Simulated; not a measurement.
# RuSiH2+ (doublet): inputs that go wrong

3 inputs are run for RuSiH2+ (doublet) as typed; the log has to tell whether the result can be used and what must change.

The runs use an electronic-structure code, Gaussian basis; the settings change from run to run.

13 further runs of the same task are left out: 5 that didn't finish, 8 set aside as unsound or not needed.

### 1 The system

The geometry is a PBE0/def2-TZVP stationary point (not a proven minimum). No spin-orbit coupling is included. Elements past krypton take def2 core potentials.

4 atoms, charge 1, spin multiplicity 2.

Atoms are counted from 1 here; the program's logs count them from 0.

Bond lengths: Ru1–Si2 2.207 Å, Si2–H3 1.486 Å, Si2–H4 1.486 Å. Angles: Ru1–Si2–H3 124.7°, Ru1–Si2–H4 124.7°, H3–Si2–H4 110.6°.

### 2 Try 1

in.yaml reads:

```yaml
crystal:
  periodic: [false, false, false]
  atoms:
    - {symbol: Ru, position_ang: [0.000000, 0.000000, 0.519558]}
    - {symbol: Si, position_ang: [0.000000, 0.000000, -1.687844]}
    - {symbol: H, position_ang: [0.000000, 1.222304, -2.533795]}
    - {symbol: H, position_ang: [0.000000, -1.222304, -2.533795]}
basis:
  gaussian: {orbitals: def2-SVP}
total_charge: 1
magnetization: {spin_polarized: false, initial_magnetization: 1}
correlation: {active_space: {window: {electrons: 40, orbitals: 30}}}
accuracy: high
```

On the command line:

```sh
> dft run in.yaml --threads 1 --pin off --events-out ev --progress --plain --max-ram 2393MiB
```

Output:

```text
Functional definition: HF
  name "HF"
  cite "Fock, Z. Phys. 61, 126 (1930) doi:10.1007/BF01340294"
  parent pbe
  exchange = exact_x
  correlation = 0
1173 factors; integrals over basis functions are off by at most 3.8e-9 eV
mean field evaluation 1: about -10413.1837 eV, gradient 9.0e1 eV
mean field evaluation 2: about -10413.2713 eV, gradient 9.0e1 eV
mean field evaluation 4: about -10437.7190 eV, gradient 2.5e1 eV
mean field evaluation 8: about -10441.6632 eV, gradient 1.3e0 eV
mean field evaluation 16: about -10441.8347 eV, gradient 5.3e-1 eV
mean field evaluation 32: about -10442.0057 eV, gradient 5.1e-2 eV
mean field evaluation 64: about -10442.0058 eV, gradient 2.0e-8 eV
mean field evaluation 96: about -10441.8976 eV, gradient 3.5e-3 eV
mean field evaluation 128: about -10442.0058 eV, gradient 2.5e-8 eV
mean field evaluation 160: about -10443.1070 eV, gradient 1.2e0 eV
mean field evaluation 192: about -10442.9879 eV, gradient 9.5e-1 eV
mean field evaluation 224: about -10443.1106 eV, gradient 4.8e-1 eV
mean field evaluation 256: about -10442.3821 eV, gradient 2.3e0 eV
mean field evaluation 288: about -10443.1077 eV, gradient 1.2e-2 eV
mean field evaluation 320: about -10435.8269 eV, gradient 4.5e1 eV
mean field evaluation 352: about -10434.9441 eV, gradient 1.3e0 eV
mean field evaluation 384: about -10413.1560 eV, gradient 9.0e1 eV
mean field evaluation 416: about -10441.9597 eV, gradient 4.6e0 eV
mean field evaluation 448: about -10441.8941 eV, gradient 6.1e-1 eV
mean field -10443.11092691 eV, -383.7772479692 hartree, gradient 5.8e-8 eV, S^2 0.750000; 22 other end points of the search recorded, 0 dependent functions left out
reference -10443.11092691 eV, -383.7772479692 hartree; 16, 15 occupied and 43, 44 virtual orbitals, 1173 factors
Error: 40 electrons in 30 orbitals form no window around the highest filled level of the reference
```

Wall time 13 s (1 thread of Arm Neoverse V1, shared host).

Diagnosis: The run stopped with an error. The active window can't be built from these electrons and orbitals. Cure: choose counts that fit the spin, the electrons and the basis.

### 3 Try 2

in.yaml reads:

```yaml
crystal:
  periodic: [false, false, false]
  atoms:
    - {symbol: Ru, position_ang: [0.000000, 0.000000, 0.519558]}
    - {symbol: Si, position_ang: [0.000000, 0.000000, -1.687844]}
    - {symbol: H, position_ang: [0.000000, 1.222304, -2.533795]}
    - {symbol: H, position_ang: [0.000000, -1.222304, -2.533795]}
basis:
  gaussian: {orbitals: def2-SVP}
total_charge: 1
magnetization: {spin_polarized: false, initial_magnetization: 1}
correlation: {method: ccsd_t, frozen_orbitals: {Ru: 9}}
accuracy: high
```

The command is unchanged.

Output:

```text
Functional definition: HF
  name "HF"
  cite "Fock, Z. Phys. 61, 126 (1930) doi:10.1007/BF01340294"
  parent pbe
  exchange = exact_x
  correlation = 0
Error: "frozen_orbitals" has no count for Si
```

It took 0.03 s on 1 thread of Arm Neoverse V1, shared host.

**Diagnosis.** The run was refused. The frozen-orbital counts are incomplete or too large. Cure: leave frozen_orbitals out, or give each element a count that its core has.

### 4 Try 3

in.yaml reads:

```yaml
crystal:
  periodic: [false, false, false]
  atoms:
    - {symbol: Ru, position_ang: [0.000000, 0.000000, 0.519558]}
    - {symbol: Si, position_ang: [0.000000, 0.000000, -1.687844]}
    - {symbol: H, position_ang: [0.000000, 1.222304, -2.533795]}
    - {symbol: H, position_ang: [0.000000, -1.222304, -2.533795]}
basis:
  gaussian: {orbitals: def2-mTZVP}
total_charge: 1
magnetization: {spin_polarized: false, initial_magnetization: 1}
correlation: {active_space: {window: {electrons: 3, orbitals: 3}, states: [{multiplicity: 2, irrep: E1u, weights: [1]}]}}
scf: {lower_state_search: full}
```

Launched as before.

Output:

```text
Functional definition: HF
  name "HF"
  cite "Fock, Z. Phys. 61, 126 (1930) doi:10.1007/BF01340294"
  parent pbe
  exchange = exact_x
  correlation = 0
1138 factors; integrals over basis functions are off by at most 2.3e-7 eV
mean field evaluation 1: about -10417.7515 eV, gradient 1.0e2 eV
mean field evaluation 2: about -10417.7612 eV, gradient 1.0e2 eV
mean field evaluation 4: about -10435.7504 eV, gradient 4.5e1 eV
mean field evaluation 8: about -10444.6956 eV, gradient 1.2e0 eV
mean field evaluation 16: about -10444.8709 eV, gradient 3.0e-1 eV
mean field evaluation 32: about -10444.9040 eV, gradient 4.1e-1 eV
mean field evaluation 64: about -10436.6361 eV, gradient 4.4e1 eV
mean field evaluation 96: about -10444.9932 eV, gradient 1.4e-4 eV
mean field evaluation 128: about -10446.1250 eV, gradient 2.1e-2 eV
mean field evaluation 160: about -10444.5328 eV, gradient 8.0e-1 eV
mean field evaluation 192: about -10446.1234 eV, gradient 1.8e-2 eV
mean field evaluation 224: about -10443.7974 eV, gradient 5.8e0 eV
mean field evaluation 256: about -10446.1217 eV, gradient 3.0e-2 eV
mean field evaluation 288: about -10444.7742 eV, gradient 6.2e0 eV
mean field evaluation 320: about -10446.1251 eV, gradient 2.1e-1 eV
mean field evaluation 352: about -10444.8301 eV, gradient 3.1e0 eV
mean field evaluation 384: about -10444.9137 eV, gradient 2.9e-1 eV
mean field evaluation 416: about -10444.8754 eV, gradient 1.0e0 eV
mean field evaluation 448: about -10445.5432 eV, gradient 3.4e-1 eV
mean field evaluation 480: about -10402.9149 eV, gradient 1.6e2 eV
mean field evaluation 512: about -10445.5535 eV, gradient 1.1e-1 eV
mean field evaluation 544: about -10444.0646 eV, gradient 6.2e-1 eV
mean field evaluation 576: about -10445.5536 eV, gradient 4.7e-6 eV
mean field -10446.12530496 eV, -383.8880243192 hartree, gradient 1.5e-6 eV, S^2 0.750000; 29 other end points of the search recorded, 0 dependent functions left out
reference -10446.12530496 eV, -383.8880243192 hartree; 16, 15 occupied and 45, 46 virtual orbitals, 1138 factors
Error: the irrep E1u is not accepted for these orbitals, which take A1, B1, B2, A2, or 1 to 4
```

Run time: 22 s. Hardware: 1 thread of Arm Neoverse V1, shared host.

**Diagnosis.** The run stopped with an error. The symmetry label isn't in the molecule's group. To mend it, name an irrep that the log lists.

### 5 Summary

```csv
try,level,ended,cause,time
1,"CASSCF(40,30)/def2-SVP",stopped by an error,the active window can't be built from these electrons and orbitals,13 s
2,CCSD(T) on ROHF/def2-SVP,refused,the frozen-orbital counts are incomplete or too large,0.03 s
3,"CASSCF(3,3)/def2-mTZVP",stopped by an error,the symmetry label isn't in the molecule's group,22 s
```

2 stopped by an error, 1 refused.
